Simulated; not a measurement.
**ZnS: rattled cells**

This session takes ZnS and sets out to see what random moves of the atoms cost.

Computed with an electronic-structure code (DFT LDA, scalar-relativistic, plane waves, PAW, unless a step's input says otherwise).

1 further run of the same task is left out (it didn't finish).

### Step 1. The structure to begin with

The structure is cubic, space group F-43m (No. 216). Conventional cell: a = 5.409 Å, b = 5.409 Å, c = 5.409 Å, α = 90.00°, β = 90.00°, γ = 90.00°. Around Zn (site symmetry -43m) lie 4 S at 2.34 Å. S (site symmetry -43m) has 4 Zn at 2.34 Å in its first shell of neighbours.

Structure file:

```cif
data_structure
_symmetry_space_group_name_H-M 'P 1'
_symmetry_Int_Tables_number 1
_cell_length_a 5.4093
_cell_length_b 5.4093
_cell_length_c 5.4093
_cell_angle_alpha 90.000
_cell_angle_beta 90.000
_cell_angle_gamma 90.000
_cell_volume 158.28
loop_
_atom_site_label
_atom_site_type_symbol
_atom_site_fract_x
_atom_site_fract_y
_atom_site_fract_z
_atom_site_occupancy
Zn1 Zn 0.00000 0.50000 0.50000 1
Zn2 Zn 0.50000 0.00000 0.50000 1
Zn3 Zn 0.50000 0.50000 0.00000 1
Zn4 Zn 0.00000 0.00000 0.00000 1
S1 S 0.75000 0.75000 0.75000 1
S2 S 0.25000 0.25000 0.75000 1
S3 S 0.25000 0.75000 0.25000 1
S4 S 0.75000 0.25000 0.25000 1
```

The cell is taken as given, not relaxed at this level.

### Step 2. Zero of energy

The cell is repeated 4 times, 8 atoms in all. The reference gives a free energy of -16469.6059 eV, pressure -4.74 GPa, largest force 0.000 eV/Å and gap on the mesh 1.85 eV. It was computed beforehand with the settings of the runs below.

### Step 3. Next: rattled cells

All atoms are moved at random with no net shift, in some cells together with a random strain.

### Step 4. At rms move = 0.432 Å

The input, input.yaml:

```yaml
crystal:
  lattice:
    - [5.3011152047, -0.2178399653, 0.0457305012]
    - [0.2178399653, -5.0283286338, -0.0390607165]
    - [-0.0457305012, -0.0390607165, -5.3429501391]
  atoms:
    - { symbol: Zn, position: [-0.0424127325, 0.5386604511, 0.4758886697] }
    - { symbol: Zn, position: [0.5277800828, 0.0221806091, 0.4775074288] }
    - { symbol: Zn, position: [0.4532396767, 0.5182310756, 0.1388171565] }
    - { symbol: Zn, position: [-0.0003350933, 0.0088406901, -0.0722001788] }
    - { symbol: S, position: [0.7290226211, 0.7143888105, 0.6890071255] }
    - { symbol: S, position: [0.3045291923, 0.2146504754, 0.8279532678] }
    - { symbol: S, position: [0.2856615583, 0.7300050467, 0.2430597286] }
    - { symbol: S, position: [0.7425146946, 0.2530428415, 0.2199668019] }
basis:
  ecutwfc: 420
kpoints:
  mp_grid: { grid: [6, 6, 6] }
hamiltonian:
  xc: lda
scf:
  occupations: { method: gaussian, width: 0.05 }
output:
  forces: true
  stress: true
  eigenvalues: true
```

On the command line:

```
> dft run input.yaml --threads 2 --pin off --max-ram 5120MiB --backend cpu --events-out ev --progress --plain --runs-dir out
```

The program printed (excerpt; [...] marks lines left out):

```text
Warning: RAYON_NUM_THREADS=2 ignored (pool sized by the plan → 2); use --threads N
[...]
Pseudopotentials: kind: paw
Pseudopotential: Zn, paw, valence charge 12, recommended cutoff 420 eV (normal), Zn.paw
Pseudopotential: S, paw, valence charge 6, recommended cutoff 420 eV (normal), S.paw
Functional definition: SPW92
[...]
Crystal: 8 atoms, lattice volume = 142.147 Å³
Basis set: ecut = 420 eV, 2777 PW (Γ)
Bands: 44, of which v1, the nominal top of the filled ones, is band 36 counted from 1 (35 counted from 0)
Symmetry: 1 space group operations
Space group: P1 (ITA 1), of the structure as read, at distance tolerance 5.2e-5 Å
k-points: 112 of 216 (time reversal used)
[...]
E sigma→0 (E₀):  -16455.794605 eV
Fermi energy:    7.978289 eV
[...]
--- Forces (eV/Å), atoms counted from 1 ---
  atom   1  Zn     5.36644980     3.59159381     4.21917853
  atom   2  Zn    -1.52128481    -0.63048963    -0.37691016
  atom   3  Zn    23.78871648    30.61415551    19.53697012
  atom   4  Zn    -1.66099507     1.47422334    -0.42937851
  atom   5  S     -2.74240978    -2.82599601    -6.57347460
  atom   6  S      0.61834605    -1.33126786     2.34589417
  atom   7  S    -28.26160551   -33.35683352   -18.26603686
  atom   8  S      4.41275952     2.46461420    -0.45629824
[...]
--- Stress (GPa, compression-positive) ---
       40.525851      42.339368      21.963554
       42.339369      50.833033      20.830465
       21.963553      20.830464      19.082885
  P = ⅓ Tr σ = 36.8139 GPa (368.139 kbar)
--- Band table (eV; the first three rows and the last of 112) ---
[...]
```

It took 19 s on 2 threads of Intel Xeon 6975P-C (Granite Rapids), shared host; peak memory 0.73 GiB.

### Step 5. Changing settings: preconditioner resta

input.yaml: that of step 4 with these lines changed.

```diff
@@ -22,5 +22,6 @@
   occupations: { method: gaussian, width: 0.05 }
+  mixing: { preconditioner: resta }
 output:
   forces: true
+  eigenvalues: true
   stress: true
-  eigenvalues: true
```

On the command line:

```
> dft run input.yaml --threads 2 --pin off --max-ram 5120MiB --backend cpu --events-out ev --progress --plain --runs-dir out
```

The program printed:

```text
Warning: RAYON_NUM_THREADS=2 ignored (pool sized by the plan → 2); use --threads N
Engine: dft, x86_64-unknown-linux-gnu
[... 4 set-up lines as earlier in the session ...]
  exchange = slater_x
  correlation = pw_c
Crystal: 8 atoms, lattice volume = 142.147 Å³
Basis set: ecut = 420 eV, 2777 PW (Γ)
Bands: 44, of which v1, the nominal top of the filled ones, is band 36 counted from 1 (35 counted from 0)
[... 2 set-up lines as earlier in the session ...]
k-points: 112 of 216 (time reversal used)
Non-local potential: Zn, projectors of the file, l = 0: 2, l = 1: 2, l = 2: 3, l = 3: 1
Non-local potential: S, projectors of the file, l = 0: 2, l = 1: 2, l = 2: 2
PAW form: soft (Blöchl's): semilocal exchange-correlation on the pseudo side does not see the compensation charge
PAW frozen core: Zn, regenerated for the run's functional, and the local potential with it (the file was generated under x = pbe(κ = 0.804, μ = 0.2195149727645171), c = pbe(β = 0.06672455060314922))
PAW frozen core: S, regenerated for the run's functional, and the local potential with it (the file was generated under x = pbe(κ = 0.804, μ = 0.2195149727645171), c = pbe(β = 0.06672455060314922))
PAW one-centre angular grid: Zn, 590 points (default); XC on 64 Gauss nodes
PAW one-centre angular grid: S, 110 points (default); XC on 64 Gauss nodes
Initial density: superposition of atomic densities (neutral atoms: chi_scale 0, normalization atom), corrected by the library's trained network
Initial wavefunctions: pseudopotential atomic-orbital guess
Functional: x = slater, c = lda
SCF iter   1: F=—  HF=-16455.838199 eV  |F-HF|=—  |Δ(HF+E_count)|=         —  Δρ=9.83e-3  dr2=1.26e-1  ethr=1.77e-3  ⟨swp⟩=8.4  Hψ=24359  notcnv=0  defer=4
preconditioner: resta → Resta (q_TF=auto, 2.436 Å⁻¹)  ε∞=6.5, the Penn estimate 6.523904593750199  [insulator: Δε(μ)=1.709 eV  Ē_g=11.244 eV  σ=0.050 eV  W_gap=1.00  ℏωp=26.4 eV]
SCF iter   2: F=—  HF=-16455.805642 eV  |F-HF|=—  |Δ(HF+E_count)|=   3.26e-2  Δρ=4.13e-3  dr2=2.62e-2  ethr=1.75e-4  ⟨swp⟩=2.0  Hψ=10465  notcnv=0  defer=288
SCF iter   3: F=—  HF=-16455.797762 eV  |F-HF|=—  |Δ(HF+E_count)|=   7.88e-3  Δρ=2.89e-3  dr2=1.01e-2  ethr=3.64e-5  ⟨swp⟩=2.0  Hψ=9279  notcnv=0  defer=176
automatic band count: iteration 3 solves 43 bands in place of 44: the levels show a gap, and the empty bands left out lie too high to hold charge; the band table lists the bands solved (type scf.n_extra_bands for more)
SCF iter   4: F=—  HF=-16455.794661 eV  |F-HF|=—  |Δ(HF+E_count)|=   3.10e-3  Δρ=6.22e-4  dr2=6.01e-4  ethr=1.41e-5  ⟨swp⟩=2.0  Hψ=8655  notcnv=0  defer=176
SCF iter   5: F=—  HF=-16455.794635 eV  |F-HF|=—  |Δ(HF+E_count)|=   2.61e-5  Δρ=2.67e-4  dr2=1.04e-4  ethr=8.35e-7  ⟨swp⟩=2.0  Hψ=8679  notcnv=0  defer=176
SCF iter   6: F=—  HF=-16455.794623 eV  |F-HF|=—  |Δ(HF+E_count)|=   1.15e-5  Δρ=1.93e-4  dr2=4.51e-5  ethr=1.45e-7  ⟨swp⟩=2.0  Hψ=8221  notcnv=0  defer=176
SCF iter   7: F=—  HF=-16455.794605 eV  |F-HF|=—  |Δ(HF+E_count)|=   1.80e-5  Δρ=4.54e-5  dr2=4.57e-6  ethr=6.27e-8  ⟨swp⟩=2.0  Hψ=7467  notcnv=0  defer=176
SCF iter   8: F=—  HF=-16455.794605 eV  |F-HF|=—  |Δ(HF+E_count)|=   1.96e-7  Δρ=1.60e-5  dr2=5.56e-7  ethr=6.35e-9  ⟨swp⟩=2.0  Hψ=8201  notcnv=0  defer=176
SCF iter   9: F=—  HF=-16455.794606 eV  |F-HF|=—  |Δ(HF+E_count)|=   1.26e-7  Δρ=1.20e-5  dr2=1.44e-7  ethr=1.39e-10  ⟨swp⟩=9.7  Hψ=21151  notcnv=0
SCF iter  10: F=-16455.794605 eV  HF=-16455.794606 eV  |F-HF|=2.69e-8  |Δ(HF+E_count)|=   6.83e-8  Δρ=4.56e-6  dr2=2.25e-8  ethr=1.39e-10  ⟨swp⟩=4.3  Hψ=17249  notcnv=0
SCF 1 converged in 10 iterations: F = -16455.794605 eV  dr2 = 2.25e-8
SCF converged after 10 iterations
Free energy (F): -16455.794605 eV
Harris-Foulkes:  -16455.794606 eV  (|F-HF|=2.69e-8)
Internal energy: -16455.794605 eV  (E = F + TS)
E sigma→0 (E₀):  -16455.794605 eV
Fermi energy:    7.978289 eV
--- Per-component energies (eV) ---
  E_band       = 25.064257
  E_kinetic    = 983.129239
  E_local      = -8279.163206  (includes V_loc(G=0)·N_el)
  E_nonlocal   = 2589.283823
  E_hartree    = 3456.050341
  E_xc         = -941.035751
  E_vxc        = -581.594346  (∫ρ·V_xc dr)
  E_paw        = -9292.606908  (= ΣΔE_a)
  E_vpaw       = -1598.693041  (= ΣTr[D̂ρ^β])
  E_aug_tail   = -0.001447  (compensation charges beyond the density's cutoff)
  E_ewald      = -4978.292051
  E_core_change = 6.841355  (= ΣΔE_core)
  E_smearing   = -0.000000  (= −TS)
  E_closure    = -0.000000  (closes the sum)
  Σ components = -16455.794605   (vs F -16455.794605, Δ=0.00e0)
--- Forces (eV/Å), atoms counted from 1 ---
  atom   1  Zn     5.36644980     3.59159381     4.21917853
  atom   2  Zn    -1.52128481    -0.63048963    -0.37691016
  atom   3  Zn    23.78871648    30.61415551    19.53697012
  atom   4  Zn    -1.66099507     1.47422334    -0.42937851
  atom   5  S     -2.74240978    -2.82599601    -6.57347460
  atom   6  S      0.61834605    -1.33126786     2.34589417
  atom   7  S    -28.26160551   -33.35683352   -18.26603686
  atom   8  S      4.41275952     2.46461420    -0.45629824
  max |Σ_I F_I| component: 5.55e-5 eV/Å
--- Stress (GPa, compression-positive) ---
       40.525851      42.339368      21.963554
       42.339369      50.833033      20.830465
       21.963553      20.830464      19.082885
  P = ⅓ Tr σ = 36.8139 GPa (368.139 kbar)
--- Band table (eV; the first three rows and the last of 112) ---
  k-point 0: bands = ["-8.5898", "-6.6595", "-6.0688", "-5.0137", "-3.6663", "-3.4916", "-2.9435", "-1.8400", "-1.8066", "-0.7334", "-0.5141", "-0.3348", "-0.1277", "-0.0116", "0.1269", "0.1602", "0.2635", "0.2762", "0.3397", "0.4022", "0.5297", "0.5382", "0.5939", "0.6147", "1.5875", "1.9798", "2.2449", "3.6478", "4.0985", "4.1861", "4.5973", "5.0042", "5.2150", "6.0814", "6.8372", "7.0828", "8.8591", "9.1991", "9.4140", "10.0625", "10.4932", "11.1961", "11.9336"]
  k-point 1: bands = ["-8.5731", "-6.6340", "-6.1179", "-5.0132", "-3.6660", "-3.5060", "-2.9650", "-1.8355", "-1.8029", "-0.7297", "-0.4996", "-0.3439", "-0.1231", "-0.0222", "0.1189", "0.1791", "0.2376", "0.2622", "0.3379", "0.4397", "0.5180", "0.5243", "0.6002", "0.6228", "1.6097", "2.0900", "2.4490", "3.5811", "3.9701", "4.0828", "4.5538", "4.7464", "5.2716", "5.9770", "6.4922", "6.9080", "9.2446", "9.5592", "9.7955", "10.3794", "10.7307", "11.5351", "12.1746"]
  k-point 2: bands = ["-8.5389", "-6.5578", "-6.2431", "-5.0121", "-3.6655", "-3.5364", "-3.0022", "-1.8268", "-1.7955", "-0.7224", "-0.4680", "-0.3662", "-0.1121", "-0.0325", "0.1116", "0.1713", "0.2281", "0.2558", "0.3404", "0.4339", "0.4886", "0.5643", "0.6241", "0.6606", "1.6271", "2.2015", "3.0882", "3.4250", "3.6760", "3.8813", "4.2688", "4.7502", "5.1292", "5.6009", "5.9716", "6.6971", "10.0315", "10.3135", "10.5344", "11.1338", "11.4074", "12.1304", "12.5201"]
  k-point 111: bands = ["-8.3767", "-6.5490", "-6.2659", "-5.1084", "-3.6391", "-3.5058", "-2.9467", "-1.8009", "-1.7602", "-0.7187", "-0.4204", "-0.2927", "-0.0457", "0.0028", "0.0569", "0.2196", "0.2476", "0.2647", "0.3265", "0.3913", "0.4610", "0.5674", "0.6214", "0.6853", "0.8889", "0.9354", "1.4560", "1.7810", "5.2358", "5.3514", "5.5430", "5.8309", "6.0246", "6.2295", "6.4828", "6.8865", "9.3654", "9.8642", "10.3578", "10.9012", "12.1706", "12.8352", "13.1414"]
```

Run time: 23 s. Hardware: 2 threads of Intel Xeon 6975P-C (Granite Rapids), shared host; peak memory 0.75 GiB.

| run | ending | energy change | pressure (GPa) | gap (eV) | force (eV/Å) | cycles | time |
| --- | --- | --- | --- | --- | --- | --- | --- |
| step 4 | converged | 0 | 36.8 | 1.76 | 47.38 | 10 | 19 s |
| variant | converged | 0.0 meV/atom | 36.8 | 1.76 | 47.38 | 10 | 23 s |

Energy and cycle count are those of the reference, so the change (mixing) left the result and the number of cycles as they were.

### Step 6. Point rms move = 0.256 Å

The input, input.yaml:

```yaml
crystal:
  lattice:
    - [5.4093, 0.0, 0.0]
    - [0.0, -5.4093, 0.0]
    - [0.0, 0.0, -5.4093]
  atoms:
    - { symbol: Zn, position: [-0.0235922484, 0.5113782637, 0.5480690199] }
    - { symbol: Zn, position: [0.4994894207, -0.0048514185, 0.482835164] }
    - { symbol: Zn, position: [0.5276133233, 0.4916188268, -0.0107460999] }
    - { symbol: Zn, position: [-0.0168384391, -0.0119993889, 0.0155522977] }
    - { symbol: S, position: [0.7682276354, 0.7989395638, 0.7814299306] }
    - { symbol: S, position: [0.2483946214, 0.2238981265, 0.7458777967] }
    - { symbol: S, position: [0.2053486614, 0.7296921477, 0.183974486] }
    - { symbol: S, position: [0.7913570253, 0.2613238789, 0.253007405] }
basis:
  ecutwfc: 420
kpoints:
  mp_grid: { grid: [6, 6, 6] }
hamiltonian:
  xc: lda
scf:
  occupations: { method: gaussian, width: 0.05 }
output:
  forces: true
  stress: true
  eigenvalues: true
```

On the command line:

```
> dft run input.yaml --threads 2 --pin off --max-ram 5120MiB --backend cpu --events-out ev --progress --plain --runs-dir out
```

The program printed (excerpt; [...] marks lines left out):

```text
[...]
SCF converged after 9 iterations
Free energy (F): -16467.585206 eV
[...]
E sigma→0 (E₀):  -16467.585206 eV
Fermi energy:    6.345985 eV
[...]
--- Forces (eV/Å), atoms counted from 1 ---
  atom   1  Zn     0.89476697     0.06885695     0.48706914
  atom   2  Zn    -0.20323316    -0.06813707     0.35933556
  atom   3  Zn    -0.58996566     0.04323726    -0.04358745
[...]
  atom   5  S     -3.09275591     2.75413255     3.34070367
  atom   6  S      0.39692926    -1.01572368     0.08397442
  atom   7  S      2.84460163     1.59732216    -2.99847474
  atom   8  S     -1.71915466    -0.21967548    -0.49234900
[...]
--- Stress (GPa, compression-positive) ---
       -1.625344       0.804584      -3.422380
        0.804584      -1.117638       1.010280
       -3.422380       1.010280      -1.644962
  P = ⅓ Tr σ = -1.4626 GPa (-14.626 kbar)
--- Band table (eV; the first three rows and the last of 112) ---
[...]
```

Run time: 20 s. Hardware: 2 threads of Intel Xeon 6975P-C (Granite Rapids), shared host; peak memory 0.8 GiB.

### Step 7. The same system, input altered

input.yaml: that of step 6 with these lines changed.

```diff
@@ -6,3 +6,3 @@
   atoms:
-    - { symbol: Zn, position: [-0.0235922484, 0.5113782637, 0.5480690199] }
+    - { symbol: Zn, position: [-0.0235922484, 0.5113782637, 0.5480690199], spin: 2.0 }
     - { symbol: Zn, position: [0.4994894207, -0.0048514185, 0.482835164] }
@@ -22,5 +22,6 @@
   occupations: { method: gaussian, width: 0.05 }
+  max_iter: 75
 output:
   forces: true
+  eigenvalues: true
   stress: true
-  eigenvalues: true
```

On the command line:

```
> dft run input.yaml --threads 2 --pin off --max-ram 5120MiB --backend cpu --events-out ev --progress --plain --runs-dir out
```

The program printed:

```text
Error: inconsistent input (magnetization.spin_polarized): false but per-atom `spin:`, `per_species`, `initial_magnetization`, `magnetic_field`, or `spin_locking` is set
```

Run time: 0.02 s. Hardware: 2 threads of Intel Xeon 6975P-C (Granite Rapids), shared host; peak memory 0.04 GiB.

### Step 8. What went wrong

The program refused the input before any cycle. It says: «inconsistent input (magnetization.spin_polarized): false but per-atom `spin:`, `per_species`, `initial_magnetization`, `magnetic_field`, or `spin_locking` is set»

Starting moments are given, but spin polarisation is off.

Remedy: make the spin settings agree.

### Step 9. At rms move = 0.537 Å

The input, input.yaml:

```yaml
crystal:
  lattice:
    - [5.6291012116, 0.0809186002, -0.2248550328]
    - [-0.0809186002, -5.5707187112, -0.0567537807]
    - [0.2248550328, -0.0567537807, -5.5534197079]
  atoms:
    - { symbol: Zn, position: [0.0199971604, 0.551016995, 0.4155820688] }
    - { symbol: Zn, position: [0.5529740303, -0.0804164257, 0.5357913107] }
    - { symbol: Zn, position: [0.3975227641, 0.4610096438, -0.0524559764] }
    - { symbol: Zn, position: [0.0309474004, 0.0880577542, 0.0296702651] }
    - { symbol: S, position: [0.6893451595, 0.7772001705, 0.7733332296] }
    - { symbol: S, position: [0.3628933813, 0.1971169352, 0.736801513] }
    - { symbol: S, position: [0.2620625972, 0.7912655707, 0.2368004917] }
    - { symbol: S, position: [0.6842575068, 0.2147493563, 0.3244770977] }
basis:
  ecutwfc: 420
kpoints:
  mp_grid: { grid: [6, 6, 6] }
hamiltonian:
  xc: lda
scf:
  occupations: { method: gaussian, width: 0.05 }
output:
  forces: true
  stress: true
  eigenvalues: true
```

On the command line:

```
> dft run input.yaml --threads 2 --pin off --max-ram 5120MiB --backend cpu --events-out ev --progress --plain --runs-dir out
```

The program printed (excerpt; [...] marks lines left out):

```text
[...]
SCF converged after 9 iterations
Free energy (F): -16461.664869 eV
[...]
E sigma→0 (E₀):  -16461.664869 eV
Fermi energy:    5.030198 eV
[...]
--- Forces (eV/Å), atoms counted from 1 ---
  atom   1  Zn    -2.38852343     1.54939187    -1.47158598
  atom   2  Zn    -5.01259754    -2.71085708     8.45692430
  atom   3  Zn     1.68060985    -4.90131711    -3.27609527
[...]
  atom   5  S      6.72129666     7.01492737    -8.81964488
  atom   6  S     -4.19036538     1.59738552     1.22767405
  atom   7  S      0.74082375     0.01938263     0.94476307
  atom   8  S      2.98994963    -2.88640839     3.11728831
[...]
--- Stress (GPa, compression-positive) ---
       -1.597779       3.975013      -5.763147
        3.975014       9.897032      -6.193525
       -5.763147      -6.193525      11.596590
  P = ⅓ Tr σ = 6.6319 GPa (66.319 kbar)
--- Band table (eV; the first three rows and the last of 112) ---
[...]
```

It took 24 s on 2 threads of Intel Xeon 6975P-C (Granite Rapids), shared host; peak memory 0.84 GiB.

### Step 10. Changing settings: ecutwfc 51.4 Ry, xc pbe

input.yaml: that of step 9 with these lines changed.

```diff
@@ -15,3 +15,3 @@
 basis:
-  ecutwfc: 420
+  ecutwfc: "51.4 Ry"
 kpoints:
@@ -19,3 +19,3 @@
 hamiltonian:
-  xc: lda
+  xc: pbe
 scf:
@@ -24,3 +24,3 @@
   forces: true
+  eigenvalues: true
   stress: true
-  eigenvalues: true
```

On the command line:

```
> dft run input.yaml --threads 2 --pin off --max-ram 5120MiB --backend cpu --events-out ev --progress --plain --runs-dir out
```

The program printed (excerpt; [...] marks lines left out):

```text
Warning: RAYON_NUM_THREADS=2 ignored (pool sized by the plan → 2); use --threads N
[...]
[... 3 set-up lines as earlier in the session ...]
Functional definition: PBE
[...]
Crystal: 8 atoms, lattice volume = 173.807 Å³
[...]
  atom   5  S      7.27252496     7.35850184    -9.40786357
  atom   6  S     -4.42563075     1.73923850     1.49206264
  atom   7  S      0.91261311    -0.14413049     1.03442602
  atom   8  S      3.11269860    -3.21572840     3.33948910
[...]
--- Stress (GPa, compression-positive) ---
        3.166367       3.685707      -5.404613
        3.685707      15.642582      -6.431844
       -5.404613      -6.431844      17.103807
  P = ⅓ Tr σ = 11.9709 GPa (119.709 kbar)
--- Band table (eV; the first three rows and the last of 112) ---
[...]
```

It took 45 s on 2 threads of Intel Xeon 6975P-C (Granite Rapids), shared host; peak memory 1.4 GiB.

| run | ending | energy change | pressure (GPa) | gap (eV) | force (eV/Å) | cycles | time |
| --- | --- | --- | --- | --- | --- | --- | --- |
| step 9 | converged | - | 6.6 | 0.55 | 13.12 | 9 | 24 s |
| variant | converged | not comparable | 12.0 | 0.69 | 13.98 | 9 | 45 s |

A change of functional puts the total energy on another scale; the pressure goes from 6.6 to 12.0 GPa, the gap on the mesh goes from 0.55 to 0.69 eV and the largest force goes from 13.12 to 13.98 eV/Å. The cutoff changed too. Cost: 45 s against 24 s.

### Step 11. rms move = 0.373 Å

The input, input.yaml:

```yaml
crystal:
  lattice:
    - [5.3465389568, -0.0112058198, -0.0630170103]
    - [0.0112058198, -5.3975986086, 0.0077553823]
    - [0.0630170103, 0.0077553823, -5.326574176]
  atoms:
    - { symbol: Zn, position: [-0.0384775787, 0.4303888481, 0.5202222154] }
    - { symbol: Zn, position: [0.4993388002, -0.010882573, 0.500080864] }
    - { symbol: Zn, position: [0.490891938, 0.566837176, 0.0415499636] }
    - { symbol: Zn, position: [0.0351835492, -0.0288472403, -0.0034499879] }
    - { symbol: S, position: [0.7051711824, 0.7641337014, 0.7876613649] }
    - { symbol: S, position: [0.2550415541, 0.2196806966, 0.7506992921] }
    - { symbol: S, position: [0.2504665301, 0.7513041243, 0.1405181526] }
    - { symbol: S, position: [0.8023840248, 0.307385267, 0.2627181353] }
basis:
  ecutwfc: 420
kpoints:
  mp_grid: { grid: [6, 6, 6] }
hamiltonian:
  xc: lda
scf:
  occupations: { method: gaussian, width: 0.05 }
output:
  forces: true
  stress: true
  eigenvalues: true
```

On the command line:

```
> dft run input.yaml --threads 2 --pin off --max-ram 5120MiB --backend cpu --events-out ev --progress --plain --runs-dir out
```

The program printed (excerpt; [...] marks lines left out):

```text
Warning: RAYON_NUM_THREADS=2 ignored (pool sized by the plan → 2); use --threads N
[...]
[... 4 set-up lines as earlier in the session ...]
[...]
Crystal: 8 atoms, lattice volume = 153.694 Å³
Basis set: ecut = 420 eV, 2989 PW (Γ)
[...]
  atom   5  S      3.40073700    -0.66113199     3.03524092
  atom   6  S     -0.10870064    -1.83120737     0.64695852
  atom   7  S     -7.19771984    -3.99453162   -11.15754447
  atom   8  S     -7.07540029     5.47424548     9.59110391
[...]
--- Stress (GPa, compression-positive) ---
       27.902373      12.992735      -0.746429
       12.992735      17.115803       2.910546
       -0.746429       2.910546      19.157564
  P = ⅓ Tr σ = 21.3919 GPa (213.919 kbar)
--- Band table (eV; the first three rows and the last of 112) ---
[...]
```

Wall time 21 s (2 threads of Intel Xeon 6975P-C (Granite Rapids), shared host); peak memory 0.78 GiB.

(Continued in part 2 of 2.)
